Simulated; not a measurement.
**CuNH₃ (doublet): from a generated start to a stationary point**

Where does this start of CuNH₃ (doublet) end when it is relaxed?

The runs use an electronic-structure code, Gaussian basis; UKS PBE0/def2-SVP.

1 further run of the same task is left out (it didn't finish).

**1. The starting structure**

5 atoms, charge 0, spin multiplicity 2.

Atoms are counted from 1 here; the program's logs count them from 0.

Bond lengths: N1–Cu2 1.834 Å, N1–H3 1.017 Å, N1–H4 1.017 Å, N1–H5 1.017 Å. Angles: Cu2–N1–H3 110.0°, Cu2–N1–H4 106.4°, Cu2–N1–H5 109.5°, H3–N1–H4 110.2°, H3–N1–H5 110.4°, H4–N1–H5 110.2°.

The start is a generated structure. Sticks and bond lists go by distance. 

**2. Relaxation**

Input file in.yaml:

```yaml
crystal:
  periodic: [false, false, false]
  atoms:
    - {symbol: N, position_ang: [-1.023710, 0.599940, -0.188640]}
    - {symbol: Cu, position_ang: [0.582180, -0.254970, 0.039910]}
    - {symbol: H, position_ang: [-1.758060, -0.080930, -0.363690]}
    - {symbol: H, position_ang: [-0.911450, 1.210880, -0.993270]}
    - {symbol: H, position_ang: [-1.237960, 1.147090, 0.640830]}
basis:
  gaussian: {orbitals: def2-SVP}
magnetization: {spin_polarized: true, initial_magnetization: 1}
hamiltonian: {xc: pbe0}
relax: {f_tol: 0.01, max_steps: 150}
```

On the command line:

```sh
dft run in.yaml --threads 1 --pin off --events-out ev --progress --plain --max-ram 24576MiB --backend cuda --devices 0, --max-vram 18GiB
```

Standard output:

```text
Functional definition: PBE0
  name "PBE0"
  cite "Adamo & Barone, J. Chem. Phys. 110, 6158 (1999) doi:10.1063/1.478522"
  cite "Perdew, Burke & Ernzerhof, Phys. Rev. Lett. 77, 3865 (1996) doi:10.1103/PhysRevLett.77.3865"
  parent pbe
  parameter a = 0.25
  parameter kappa = 0.804
  parameter beta = 0.06672455060314922
  exchange = (1 - a)*pbe_x(kappa = kappa, mu = beta*pi^2/3) + a*exact_x
  correlation = pbe_c(beta = beta)
697 factors; integrals over basis functions are off by at most 3.3e-4 eV
mean field evaluation 1: about -46155.6890 eV, gradient 4.5e1 eV
mean field evaluation 2: about -46006.8824 eV, gradient 2.1e2 eV
mean field evaluation 4: about -46162.5410 eV, gradient 7.3e0 eV
mean field evaluation 8: about -46162.7797 eV, gradient 2.2e-1 eV
mean field evaluation 16: about -46162.7803 eV, gradient 1.7e-4 eV
mean field -46162.78032823 eV, -1696.4508868061 hartree, gradient 3.2e-5 eV, S^2 0.752620; 0 other end points of the search recorded, 0 dependent functions left out
the calculation of the forces begins
reference -46162.78036890 eV, -1696.4508883006 hartree; 20, 19 occupied and 40, 41 virtual orbitals, 697 factors
relax step   1: F+E_penalty+E_count = -46162.78032823 eV  Δ(F+E_penalty+E_count) = +0.000e0 eV  max|allowed force component| = 1.916e0 eV/Å  Δτ_max = 0.0000 Å  (33 SCF iters, accepted)
these checks for a lower state are left out or cut short: starts, cluster_reference, orbital_swaps, neighbouring_geometries, increment
697 factors; integrals over basis functions are off by at most 3.5e-4 eV
mean field -46162.89538206 eV, -1696.4551149565 hartree, gradient 2.8e-5 eV, S^2 0.752539; 0 other end points of the search recorded, 0 dependent functions left out
the calculation of the forces begins
reference -46162.89542281 eV, -1696.4551164541 hartree; 20, 19 occupied and 40, 41 virtual orbitals, 697 factors
relax step   2: F+E_penalty+E_count = -46162.89538206 eV  Δ(F+E_penalty+E_count) = -1.151e-1 eV  max|allowed force component| = 1.143e0 eV/Å  Δτ_max = 0.0588 Å  (39 SCF iters, accepted)
these checks for a lower state are left out or cut short: starts, cluster_reference, orbital_swaps, neighbouring_geometries, increment
697 factors; integrals over basis functions are off by at most 3.7e-4 eV
mean field evaluation 32: about -46162.9777 eV, gradient 1.5e-5 eV
mean field -46162.97773479 eV, -1696.4581413634 hartree, gradient 2.7e-5 eV, S^2 0.752368; 0 other end points of the search recorded, 0 dependent functions left out
the calculation of the forces begins
reference -46162.97777562 eV, -1696.4581428637 hartree; 20, 19 occupied and 40, 41 virtual orbitals, 697 factors
relax step   3: F+E_penalty+E_count = -46162.97773479 eV  Δ(F+E_penalty+E_count) = -8.235e-2 eV  max|allowed force component| = 3.208e-1 eV/Å  Δτ_max = 0.0979 Å  (38 SCF iters, accepted)
these checks for a lower state are left out or cut short: starts, cluster_reference, orbital_swaps, neighbouring_geometries, increment
697 factors; integrals over basis functions are off by at most 3.6e-4 eV
mean field -46162.98336025 eV, -1696.4583480951 hartree, gradient 1.9e-5 eV, S^2 0.752290; 0 other end points of the search recorded, 0 dependent functions left out
the calculation of the forces begins
reference -46162.98340118 eV, -1696.4583495993 hartree; 20, 19 occupied and 40, 41 virtual orbitals, 697 factors
relax step   4: F+E_penalty+E_count = -46162.98336025 eV  Δ(F+E_penalty+E_count) = -5.625e-3 eV  max|allowed force component| = 2.530e-1 eV/Å  Δτ_max = 0.0369 Å  (39 SCF iters, accepted)
these checks for a lower state are left out or cut short: starts, cluster_reference, orbital_swaps, neighbouring_geometries, increment
697 factors; integrals over basis functions are off by at most 3.7e-4 eV
mean field -46162.98547980 eV, -1696.4584259871 hartree, gradient 1.9e-5 eV, S^2 0.752300; 0 other end points of the search recorded, 0 dependent functions left out
the calculation of the forces begins
reference -46162.98552066 eV, -1696.4584274889 hartree; 20, 19 occupied and 40, 41 virtual orbitals, 697 factors
relax step   5: F+E_penalty+E_count = -46162.98547980 eV  Δ(F+E_penalty+E_count) = -2.120e-3 eV  max|allowed force component| = 7.423e-3 eV/Å  Δτ_max = 0.0123 Å  (40 SCF iters, accepted)
697 factors; integrals over basis functions are off by at most 3.7e-4 eV
mean field evaluation 64: about -46162.9855 eV, gradient 2.3e-4 eV
mean field -46162.98547980 eV, -1696.4584259871 hartree, gradient 1.9e-5 eV, S^2 0.752300; 1 other end points of the search recorded, 0 dependent functions left out
the calculation of the forces begins
reference -46162.98552066 eV, -1696.4584274889 hartree; 20, 19 occupied and 40, 41 virtual orbitals, 697 factors
Total energy: -46162.98552066 eV, -1696.4584274889 hartree
Atom 0 at    -1.027436     0.610391    -0.197415 Å, force    -0.003803     0.001960    -0.000483 eV/Å
Atom 1 at     0.740966    -0.354104     0.076643 Å, force     0.001195    -0.000625     0.000159 eV/Å
Atom 2 at    -1.791355    -0.047352    -0.368730 Å, force     0.004631     0.006750     0.001071 eV/Å
Atom 3 at    -0.988423     1.246455    -0.997070 Å, force    -0.002311    -0.004454     0.006677 eV/Å
Atom 4 at    -1.282753     1.166620     0.621712 Å, force     0.000288    -0.003630    -0.007423 eV/Å
Dipole moment:    -0.838417     0.457265    -0.129922 e Å
```

It took 6.5 s on 1 × NVIDIA H100 80GB HBM3 with 1 thread of AMD EPYC 7R13 (Zen 3), shared host; peak host memory 2.7 GiB.

Step by step:

```
step  energy from step 1 (eV)  largest force component (eV/Å)
   1                   0.0000                          1.9157
   2                  -0.1151                          1.1431
   3                  -0.1974                          0.3208
   4                  -0.2030                          0.2530
   5                  -0.2052                          0.0074
```

Close pairs (by a distance rule), those that changed most:

```
  bond  before (Å)  after (Å)  change (Å)
N1–Cu2       1.834      2.033      +0.199
 N1–H4       1.017      1.023      +0.006
 N1–H5       1.017      1.023      +0.006
 N1–H3       1.017      1.023      +0.006
```

Mulliken charges at the end point, from the report:

```
atom  value (e)
  N1      -0.22
 Cu2      -0.21
  H3       0.15
  H4       0.15
  H5       0.15
```

At the end: Bond lengths: N1–Cu2 2.033 Å, N1–H3 1.023 Å, N1–H4 1.023 Å, N1–H5 1.023 Å. Angles: Cu2–N1–H3 111.5°, Cu2–N1–H4 111.6°, Cu2–N1–H5 111.5°, H3–N1–H4 107.3°, H3–N1–H5 107.3°, H4–N1–H5 107.3°.

**3. What came out**

| quantity | value |
| --- | --- |
| steps | 5 |
| energy gained | 0.205 eV |
| shift from the start (rms) | 0.099 Å |
| total energy | -46162.9855 eV |
| dipole moment | 4.63 D |
| ⟨S²⟩ | 0.752 |

The bonds of the start are those of the end. N1–Cu2 went from 1.834 to 2.033 Å. No vibrations were run, so this is a stationary point, not a proven minimum, and this spin need not be the ground state's.
